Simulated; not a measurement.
# BaZn: a strain scan

This session takes BaZn and sets out to see how energy and stress answer to the strain pattern (1, -1, 0, 0, 0, 0).

Computed with an electronic-structure code (DFT r2SCAN, scalar-relativistic, plane waves, PAW, unless a step's input says otherwise).

### Step 1. The structure to begin with

The structure is cubic, space group Pm-3m (No. 221). Conventional cell: a = 4.079 Å, b = 4.079 Å, c = 4.079 Å, α = 90.00°, β = 90.00°, γ = 90.00°. Ba (site symmetry m-3m) has 8 Zn at 3.53 Å as nearest neighbours. Zn (site symmetry m-3m) has 8 Ba at 3.53 Å as nearest neighbours.

Structure file:

```cif
data_structure
_symmetry_space_group_name_H-M 'P 1'
_symmetry_Int_Tables_number 1
_cell_length_a 4.0785
_cell_length_b 4.0785
_cell_length_c 4.0785
_cell_angle_alpha 90.000
_cell_angle_beta 90.000
_cell_angle_gamma 90.000
_cell_volume 67.84
loop_
_atom_site_label
_atom_site_type_symbol
_atom_site_fract_x
_atom_site_fract_y
_atom_site_fract_z
_atom_site_occupancy
Ba1 Ba 0.00000 0.00000 0.00000 1
Zn1 Zn 0.50000 0.50000 0.50000 1
```

The structure comes from the Materials Project (structure only). Such an entry need not be the stable form.

### Step 2. Quick check of gap, pressure and forces

input.yaml

```yaml
crystal:
  lattice:
    - [4.07851334, 0.0, 0.0]
    - [0.0, 4.07851334, 0.0]
    - [0.0, 0.0, 4.07851334]
  atoms:
    - { symbol: Ba, position: [0.0, 0.0, 0.0] }
    - { symbol: Zn, position: [0.5, 0.5, 0.5] }
basis:
  ecutwfc: 500
kpoints:
  mp_grid: { grid: [4, 4, 4] }
hamiltonian:
  xc: r2scan
scf:
  occupations: { method: gaussian, width: 0.1 }
output:
  forces: true
  stress: true
  eigenvalues: true
```

Run with:

```sh
$ dft run input.yaml --threads 1 --pin off --max-ram 1228MiB --backend cpu --events-out ev --progress --plain --runs-dir out
```

Standard output, shortened:

```text
Warning: RAYON_NUM_THREADS=1 ignored (pool sized by the plan → 1); use --threads N
[...]
Pseudopotentials: kind: paw
Pseudopotential: Ba, paw, valence charge 10, recommended cutoff 500 eV (meta_gga), Ba.paw
Pseudopotential: Zn, paw, valence charge 12, recommended cutoff 500 eV (meta_gga), Zn.paw
Functional definition: r2SCAN
[...]
Crystal: 2 atoms, lattice volume = 67.843 Å³
Basis set: ecut = 500 eV, 1743 PW (Γ), exchange–correlation on 120×120×120 points (64 copies of the dense FFT grid, shifted against one another)
Bands: 15, of which v1, the nominal top of the filled ones, is band 11 counted from 1 (10 counted from 0)
Symmetry: 48 space group operations
Space group: Pm-3m (ITA 221), of the structure as read, at distance tolerance 4.1e-5 Å
k-points: 10 of 64
[...]
SCF iter   1: F=—  HF=-9290.384725 eV  |F-HF|=—  |Δ(HF+E_count)|=         —  Δρ=1.11e-2  dr2=5.78e-2  dr2_τ=1.98e-3  ethr=1.77e-3  ⟨swp⟩=7.2  Hψ=991  notcnv=0
[...]
SCF iter   7: F=-9290.435396 eV  HF=-9290.435396 eV  |F-HF|=1.18e-9  |Δ(HF+E_count)|=   1.33e-7  Δρ=8.58e-6  dr2=2.82e-8  dr2_τ=2.51e-9  ethr=4.55e-10  ⟨swp⟩=7.2  Hψ=864  notcnv=0
[...]
SCF converged after 7 iterations
Free energy (F): -9290.435396 eV
[...]
E sigma→0 (E₀):  -9290.428478 eV
Entropy (-TS):   -0.013836 eV (-6.918 meV/atom)
Fermi energy:    7.808362 eV
[...]
--- Forces (eV/Å), atoms counted from 1 ---
  atom   1  Ba    -0.00000000     0.00000000     0.00000000
  atom   2  Zn     0.00000000    -0.00000000    -0.00000000
[...]
--- Stress (GPa, compression-positive) ---
       -0.615955      -0.000000       0.000000
        0.000000      -0.615955       0.000000
        0.000000      -0.000000      -0.615955
  P = ⅓ Tr σ = -0.6160 GPa (-6.160 kbar)
--- Band table (eV; the first three rows and the last of 10) ---
  k-point 0: bands = ["-21.4359", "-6.0219", "-6.0219", "-6.0219", "0.5412", "0.5412", "0.6156", "0.6156", "0.6156", "2.2516", "8.6164", "8.6164", "11.5983", "11.5983", "11.5983"]
[...]
```

It took 1.7 s on 1 thread of an x86-64 CPU, shared host; peak memory 0.48 GiB.

No relaxation comes first: the listed cell is the starting point.

### Step 3. Zero of the scan

Changes to input.yaml since step 2:

```diff
@@ -11,3 +11,3 @@
 kpoints:
-  mp_grid: { grid: [4, 4, 4] }
+  mp_grid: { grid: [12, 12, 12] }
 hamiltonian:
@@ -15,3 +15,3 @@
 scf:
-  occupations: { method: gaussian, width: 0.1 }
+  occupations: { method: gaussian, width: 0.15 }
 output:
```

Run with:

```sh
$ dft run input.yaml --threads 1 --pin off --max-ram 1228MiB --backend cpu --events-out ev --progress --plain --runs-dir out
```

Standard output, shortened:

```text
Warning: RAYON_NUM_THREADS=1 ignored (pool sized by the plan → 1); use --threads N
[...]
Pseudopotentials: kind: paw
Pseudopotential: Ba, paw, valence charge 10, recommended cutoff 500 eV (meta_gga), Ba.paw
Pseudopotential: Zn, paw, valence charge 12, recommended cutoff 500 eV (meta_gga), Zn.paw
Functional definition: r2SCAN
[...]
Crystal: 2 atoms, lattice volume = 67.843 Å³
Basis set: ecut = 500 eV, 1743 PW (Γ), exchange–correlation on 120×120×120 points (64 copies of the dense FFT grid, shifted against one another)
Bands: 15, of which v1, the nominal top of the filled ones, is band 11 counted from 1 (10 counted from 0)
Symmetry: 48 space group operations
Space group: Pm-3m (ITA 221), of the structure as read, at distance tolerance 4.1e-5 Å
k-points: 84 of 1728
[...]
SCF iter   1: F=—  HF=-9290.407457 eV  |F-HF|=—  |Δ(HF+E_count)|=         —  Δρ=1.11e-2  dr2=6.23e-2  dr2_τ=1.88e-3  ethr=1.77e-3  ⟨swp⟩=7.2  Hψ=8386  notcnv=0
[...]
SCF iter   7: F=-9290.456027 eV  HF=-9290.456027 eV  |F-HF|=5.51e-8  |Δ(HF+E_count)|=   8.80e-7  Δρ=7.75e-6  dr2=4.63e-8  dr2_τ=3.07e-9  ethr=4.55e-10  ⟨swp⟩=5.2  Hψ=7821  notcnv=0
[...]
SCF converged after 7 iterations
Free energy (F): -9290.456027 eV
[...]
E sigma→0 (E₀):  -9290.447133 eV
Entropy (-TS):   -0.017788 eV (-8.894 meV/atom)
Fermi energy:    7.849720 eV
[...]
--- Forces (eV/Å), atoms counted from 1 ---
  atom   1  Ba    -0.00000000     0.00000000     0.00000000
  atom   2  Zn     0.00000000    -0.00000000    -0.00000000
[...]
--- Stress (GPa, compression-positive) ---
        0.007954       0.000000       0.000000
        0.000000       0.007954      -0.000000
        0.000000      -0.000000       0.007954
  P = ⅓ Tr σ = 0.0080 GPa (0.080 kbar)
--- Band table (eV; the first three rows and the last of 84) ---
  k-point 0: bands = ["-21.4555", "-6.0378", "-6.0378", "-6.0378", "0.5612", "0.5612", "0.6358", "0.6358", "0.6358", "2.2534", "8.5994", "8.5994", "11.6026", "11.6026", "11.6026"]
[...]
```

It took 6.3 s on 1 thread of an x86-64 CPU, shared host; peak memory 0.58 GiB.

Reference values: F = -9290.4560 eV; pressure 0.01 GPa; largest force 0.000 eV/Å; gap on the mesh none (metal).

### Step 4. The scan: a strain scan

The cell is strained by ε times the Voigt pattern (1, -1, 0, 0, 0, 0) (xx, yy, zz, yz, xz, xy; engineering shear), with fractional coordinates fixed (clamped ions). The stress on the pattern is the sum of the stress components weighted by it, tension positive.

### Step 5. Point ε = -0.1500

Changes to input.yaml since step 3:

```diff
@@ -2,4 +2,4 @@
   lattice:
-    - [4.07851334, 0.0, 0.0]
-    - [0.0, 4.07851334, 0.0]
+    - [3.466736339, 0.0, 0.0]
+    - [0.0, 4.690290341, 0.0]
     - [0.0, 0.0, 4.07851334]
```

Run with:

```sh
$ dft run input.yaml --threads 1 --pin off --max-ram 1228MiB --backend cpu --events-out ev --progress --plain --runs-dir out
```

Standard output, shortened:

```text
Warning: RAYON_NUM_THREADS=1 ignored (pool sized by the plan → 1); use --threads N
[...]
Pseudopotentials: kind: paw
Pseudopotential: Ba, paw, valence charge 10, recommended cutoff 500 eV (meta_gga), Ba.paw
Pseudopotential: Zn, paw, valence charge 12, recommended cutoff 500 eV (meta_gga), Zn.paw
Functional definition: r2SCAN
[...]
Crystal: 2 atoms, lattice volume = 66.317 Å³
Basis set: ecut = 500 eV, 1707 PW (Γ), exchange–correlation on 108×144×120 points (64 copies of the dense FFT grid, shifted against one another)
Bands: 15, of which v1, the nominal top of the filled ones, is band 11 counted from 1 (10 counted from 0)
Symmetry: 8 space group operations
Space group: Pmmm (ITA 47), of the structure as read, at distance tolerance 4.0e-5 Å
k-points: 343 of 1728
[...]
SCF iter   1: F=—  HF=-9290.137837 eV  |F-HF|=—  |Δ(HF+E_count)|=         —  Δρ=1.17e-2  dr2=8.72e-2  dr2_τ=2.25e-3  ethr=1.77e-3  ⟨swp⟩=7.2  Hψ=34167  notcnv=0
[...]
SCF iter   8: F=-9290.194323 eV  HF=-9290.194323 eV  |F-HF|=3.00e-9  |Δ(HF+E_count)|=   1.01e-7  Δρ=4.32e-6  dr2=1.46e-8  dr2_τ=1.41e-10  ethr=4.55e-10  ⟨swp⟩=6.2  Hψ=28643  notcnv=0
[...]
SCF converged after 8 iterations
Free energy (F): -9290.194323 eV
[...]
E sigma→0 (E₀):  -9290.184847 eV
Entropy (-TS):   -0.018953 eV (-9.477 meV/atom)
Fermi energy:    8.060823 eV
[...]
--- Forces (eV/Å), atoms counted from 1 ---
  atom   1  Ba    -0.00000000     0.00000000     0.00000000
  atom   2  Zn    -0.00000000     0.00000000     0.00000000
[...]
--- Stress (GPa, compression-positive) ---
        4.591005       0.000000       0.000000
        0.000000      -3.586203       0.000000
        0.000000       0.000000      -0.612698
  P = ⅓ Tr σ = 0.1307 GPa (1.307 kbar)
--- Band table (eV; the first three rows and the last of 343) ---
  k-point 0: bands = ["-21.4451", "-6.1522", "-5.9645", "-5.4035", "0.7706", "0.8027", "0.8467", "0.9162", "0.9381", "2.3880", "8.3930", "8.6474", "10.2887", "11.7480", "12.3887"]
[...]
```

It took 24 s on 1 thread of an x86-64 CPU, shared host; peak memory 0.82 GiB.

### Step 6. ε = 0.1125

Changes to input.yaml since step 5:

```diff
@@ -2,4 +2,4 @@
   lattice:
-    - [3.466736339, 0.0, 0.0]
-    - [0.0, 4.690290341, 0.0]
+    - [4.5373460908, 0.0, 0.0]
+    - [0.0, 3.6196805892, 0.0]
     - [0.0, 0.0, 4.07851334]
```

Run with:

```sh
$ dft run input.yaml --threads 1 --pin off --max-ram 1228MiB --backend cpu --events-out ev --progress --plain --runs-dir out
```

Standard output, shortened:

```text
Warning: RAYON_NUM_THREADS=1 ignored (pool sized by the plan → 1); use --threads N
[...]
Pseudopotentials: kind: paw
Pseudopotential: Ba, paw, valence charge 10, recommended cutoff 500 eV (meta_gga), Ba.paw
Pseudopotential: Zn, paw, valence charge 12, recommended cutoff 500 eV (meta_gga), Zn.paw
Functional definition: r2SCAN
[...]
Crystal: 2 atoms, lattice volume = 66.984 Å³
Basis set: ecut = 500 eV, 1699 PW (Γ), exchange–correlation on 144×108×120 points (64 copies of the dense FFT grid, shifted against one another)
Bands: 15, of which v1, the nominal top of the filled ones, is band 11 counted from 1 (10 counted from 0)
Symmetry: 8 space group operations
Space group: Pmmm (ITA 47), of the structure as read, at distance tolerance 4.1e-5 Å
k-points: 343 of 1728
[...]
SCF iter   1: F=—  HF=-9290.256302 eV  |F-HF|=—  |Δ(HF+E_count)|=         —  Δρ=1.16e-2  dr2=7.84e-2  dr2_τ=2.06e-3  ethr=1.77e-3  ⟨swp⟩=7.0  Hψ=33955  notcnv=0
[...]
SCF iter   7: F=-9290.308853 eV  HF=-9290.308853 eV  |F-HF|=5.69e-8  |Δ(HF+E_count)|=   2.17e-6  Δρ=8.96e-6  dr2=7.67e-8  dr2_τ=1.26e-9  ethr=4.55e-10  ⟨swp⟩=5.8  Hψ=34295  notcnv=0
[...]
SCF converged after 7 iterations
Free energy (F): -9290.308853 eV
[...]
E sigma→0 (E₀):  -9290.299251 eV
Entropy (-TS):   -0.019204 eV (-9.602 meV/atom)
Fermi energy:    7.965338 eV
[...]
--- Forces (eV/Å), atoms counted from 1 ---
  atom   1  Ba     0.00000000     0.00000000     0.00000000
  atom   2  Zn     0.00000000     0.00000000     0.00000000
[...]
--- Stress (GPa, compression-positive) ---
       -2.777647       0.000000       0.000000
        0.000000       3.376288       0.000000
        0.000000       0.000000      -0.353654
  P = ⅓ Tr σ = 0.0817 GPa (0.817 kbar)
--- Band table (eV; the first three rows and the last of 343) ---
  k-point 0: bands = ["-21.4459", "-6.1438", "-5.9942", "-5.6544", "0.6850", "0.7004", "0.7499", "0.7966", "0.8169", "2.3318", "8.4429", "8.6309", "10.5119", "11.6869", "12.5300"]
[...]
```

It took 23 s on 1 thread of an x86-64 CPU, shared host; peak memory 0.82 GiB.

### Step 7. At ε = -0.0750

Changes to input.yaml since step 6:

```diff
@@ -2,4 +2,4 @@
   lattice:
-    - [4.5373460908, 0.0, 0.0]
-    - [0.0, 3.6196805892, 0.0]
+    - [3.7726248395, 0.0, 0.0]
+    - [0.0, 4.3844018405, 0.0]
     - [0.0, 0.0, 4.07851334]
```

Run with:

```sh
$ dft run input.yaml --threads 1 --pin off --max-ram 1228MiB --backend cpu --events-out ev --progress --plain --runs-dir out
```

Standard output, shortened:

```text
Warning: RAYON_NUM_THREADS=1 ignored (pool sized by the plan → 1); use --threads N
[...]
Pseudopotentials: kind: paw
Pseudopotential: Ba, paw, valence charge 10, recommended cutoff 500 eV (meta_gga), Ba.paw
Pseudopotential: Zn, paw, valence charge 12, recommended cutoff 500 eV (meta_gga), Zn.paw
Functional definition: r2SCAN
[...]
Crystal: 2 atoms, lattice volume = 67.461 Å³
Basis set: ecut = 500 eV, 1709 PW (Γ), exchange–correlation on 120×128×120 points (64 copies of the dense FFT grid, shifted against one another)
Bands: 15, of which v1, the nominal top of the filled ones, is band 11 counted from 1 (10 counted from 0)
Symmetry: 8 space group operations
Space group: Pmmm (ITA 47), of the structure as read, at distance tolerance 4.1e-5 Å
k-points: 343 of 1728
[...]
SCF iter   1: F=—  HF=-9290.342369 eV  |F-HF|=—  |Δ(HF+E_count)|=         —  Δρ=1.14e-2  dr2=7.08e-2  dr2_τ=1.95e-3  ethr=1.77e-3  ⟨swp⟩=7.1  Hψ=34136  notcnv=0
[...]
SCF iter   7: F=-9290.392363 eV  HF=-9290.392363 eV  |F-HF|=2.29e-8  |Δ(HF+E_count)|=   1.06e-6  Δρ=7.92e-6  dr2=5.78e-8  dr2_τ=2.37e-9  ethr=4.55e-10  ⟨swp⟩=5.2  Hψ=32673  notcnv=0
[...]
SCF converged after 7 iterations
Free energy (F): -9290.392363 eV
[...]
E sigma→0 (E₀):  -9290.383798 eV
Entropy (-TS):   -0.017130 eV (-8.565 meV/atom)
Fermi energy:    7.888828 eV
[...]
--- Forces (eV/Å), atoms counted from 1 ---
  atom   1  Ba     0.00000000    -0.00000000     0.00000000
  atom   2  Zn     0.00000000    -0.00000000     0.00000000
[...]
--- Stress (GPa, compression-positive) ---
        2.288050      -0.000000      -0.000000
       -0.000000      -1.888469       0.000000
       -0.000000       0.000000      -0.209226
  P = ⅓ Tr σ = 0.0635 GPa (0.635 kbar)
--- Band table (eV; the first three rows and the last of 343) ---
  k-point 0: bands = ["-21.4507", "-6.1258", "-6.0178", "-5.8323", "0.6199", "0.6248", "0.6810", "0.7102", "0.7258", "2.2892", "8.5050", "8.6220", "10.7989", "11.6399", "12.6960"]
[...]
```

Run time: 23 s. Hardware: 1 thread of an x86-64 CPU, shared host; peak memory 0.81 GiB.

### Step 8. ε = 0.0375

Changes to input.yaml since step 7:

```diff
@@ -2,4 +2,4 @@
   lattice:
-    - [3.7726248395, 0.0, 0.0]
-    - [0.0, 4.3844018405, 0.0]
+    - [4.2314575902, 0.0, 0.0]
+    - [0.0, 3.9255690898, 0.0]
     - [0.0, 0.0, 4.07851334]
```

Run with:

```sh
$ dft run input.yaml --threads 1 --pin off --max-ram 1228MiB --backend cpu --events-out ev --progress --plain --runs-dir out
```

Standard output, shortened:

```text
Warning: RAYON_NUM_THREADS=1 ignored (pool sized by the plan → 1); use --threads N
[...]
Pseudopotentials: kind: paw
Pseudopotential: Ba, paw, valence charge 10, recommended cutoff 500 eV (meta_gga), Ba.paw
Pseudopotential: Zn, paw, valence charge 12, recommended cutoff 500 eV (meta_gga), Zn.paw
Functional definition: r2SCAN
[...]
Crystal: 2 atoms, lattice volume = 67.748 Å³
Basis set: ecut = 500 eV, 1735 PW (Γ), exchange–correlation on 128×120×120 points (64 copies of the dense FFT grid, shifted against one another)
Bands: 15, of which v1, the nominal top of the filled ones, is band 11 counted from 1 (10 counted from 0)
Symmetry: 8 space group operations
Space group: Pmmm (ITA 47), of the structure as read, at distance tolerance 4.1e-5 Å
k-points: 343 of 1728
[...]
SCF iter   1: F=—  HF=-9290.392305 eV  |F-HF|=—  |Δ(HF+E_count)|=         —  Δρ=1.13e-2  dr2=6.48e-2  dr2_τ=1.90e-3  ethr=1.77e-3  ⟨swp⟩=7.0  Hψ=34103  notcnv=0
[...]
SCF iter   7: F=-9290.441170 eV  HF=-9290.441169 eV  |F-HF|=4.74e-8  |Δ(HF+E_count)|=   7.46e-7  Δρ=8.17e-6  dr2=4.08e-8  dr2_τ=4.27e-9  ethr=4.55e-10  ⟨swp⟩=4.6  Hψ=31704  notcnv=0
[...]
SCF converged after 7 iterations
Free energy (F): -9290.441170 eV
[...]
E sigma→0 (E₀):  -9290.432678 eV
Entropy (-TS):   -0.016983 eV (-8.491 meV/atom)
Fermi energy:    7.852785 eV
[...]
--- Forces (eV/Å), atoms counted from 1 ---
  atom   1  Ba     0.00000000     0.00000000     0.00000000
  atom   2  Zn     0.00000000    -0.00000000     0.00000000
[...]
--- Stress (GPa, compression-positive) ---
       -0.886287       0.000000       0.000000
        0.000000       1.060322       0.000000
        0.000000       0.000000      -0.075535
  P = ⅓ Tr σ = 0.0328 GPa (0.328 kbar)
--- Band table (eV; the first three rows and the last of 343) ---
  k-point 0: bands = ["-21.4536", "-6.0917", "-6.0319", "-5.9540", "0.5753", "0.5772", "0.6414", "0.6545", "0.6632", "2.2621", "8.5624", "8.6151", "11.1596", "11.6111", "12.1392"]
[...]
```

It took 22 s on 1 thread of an x86-64 CPU, shared host; peak memory 0.82 GiB.

### Step 9. The scan collected

All points in order; energies are free energies above the reference cell:

```
      ε  ΔE (meV/atom)  stress on the pattern (GPa)  pressure (GPa)
-0.1500          130.9                        -8.18             0.1
-0.0750           31.8                        -4.18             0.1
 0.0000            0.0                         0.00             0.0
 0.0375            7.4                         1.95             0.0
 0.1125           73.6                         6.15             0.1
```

### Step 10. What came out

```
                                                              quantity   value
slope of the stress at ε = 0, from the points at -0.0750, 0 and 0.0375  53 GPa
```

From the stress slope, C11 + C22 − 2 C12 is about 53 GPa with the ions clamped; letting the atoms relax could not make it stiffer. The step is wide, so higher orders mix in. The undisturbed cell stays the lowest of the sampled points. These runs have no spin-orbit coupling; with Ba it would split and shift bands.

Hardware used for the timed runs behind this: one thread of Intel Xeon 6975P-C (Granite Rapids), where recorded. Some machines were shared with other jobs. The program was a development build.
